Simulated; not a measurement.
Write the native input for the program that does the following.

```yaml
Task: single point
Functional: PBE
Potentials_or_basis: built-in PAW
Cutoff: "420 eV (not typed: the program's choice for these potentials)"
k_mesh: 6 × 6 × 6
Occupations: fermi-dirac, width 0.05 eV
Spin: no spin polarisation
```

Crystal: AlBW.

```xyz
6
Lattice="1.6008 -6.9530 0.0000 1.6008 6.9530 0.0000 0.0000 0.0000 3.1020" Properties=species:S:1:pos:R:3 pbc="T T T"
Al    1.6017   -2.7398    0.7489
Al    1.6019    2.7828    2.3290
B     1.6210   -0.5098    0.7971
B     1.5988    0.5148    2.3392
W     1.5561    5.6964    2.3620
W     1.6253   -5.7445    0.7298
```

These files were run (other wordings do the same):

input.yaml

```yaml
crystal:
  lattice:
    - [1.6008, -6.95295, 0.0]
    - [1.6008, 6.95295, 0.0]
    - [0.0, 0.0, 3.102]
  atoms:
    - { symbol: Al, position: [0.69730655, 0.30326303, 0.24143251] }
    - { symbol: Al, position: [0.30022332, 0.70045526, 0.75080495] }
    - { symbol: B, position: [0.54295574, 0.46963663, 0.25695196] }
    - { symbol: B, position: [0.46236735, 0.53640701, 0.75408976] }
    - { symbol: W, position: [0.07641173, 0.89569594, 0.76144357] }
    - { symbol: W, position: [0.92073531, 0.09454213, 0.23527725] }
hamiltonian:
  xc: pbe
  pseudopotentials: { kind: paw }
kpoints:
  mp_grid: { grid: [6, 6, 6] }
scf:
  occupations: { method: fermi_dirac, width: 0.05 }
output:
  forces: true
  stress: true
  eigenvalues: true
  write_density: true
  write_potential: true
  elf: true
  volumetric_format: npy
```

Potentials or basis: built-in PAW.

Run with:

```console
$ dft run input.yaml --threads 2 --pin off --max-ram 5632MiB --backend cpu --events-out ev --progress --plain --runs-dir out
```

Results of the run:

- Pressure: 5.9 GPa
- Largest force: 1.386 eV/Å
- Band gap on the k mesh: none (metal or under the smearing width)

Caveat: forces of over 1 eV/Å show positions far from the minimum, so gaps and moduli don't describe the material at rest.

It took 13 s on 2 threads of Arm Neoverse V1, with other jobs on the host, peak memory 0.43 GiB.
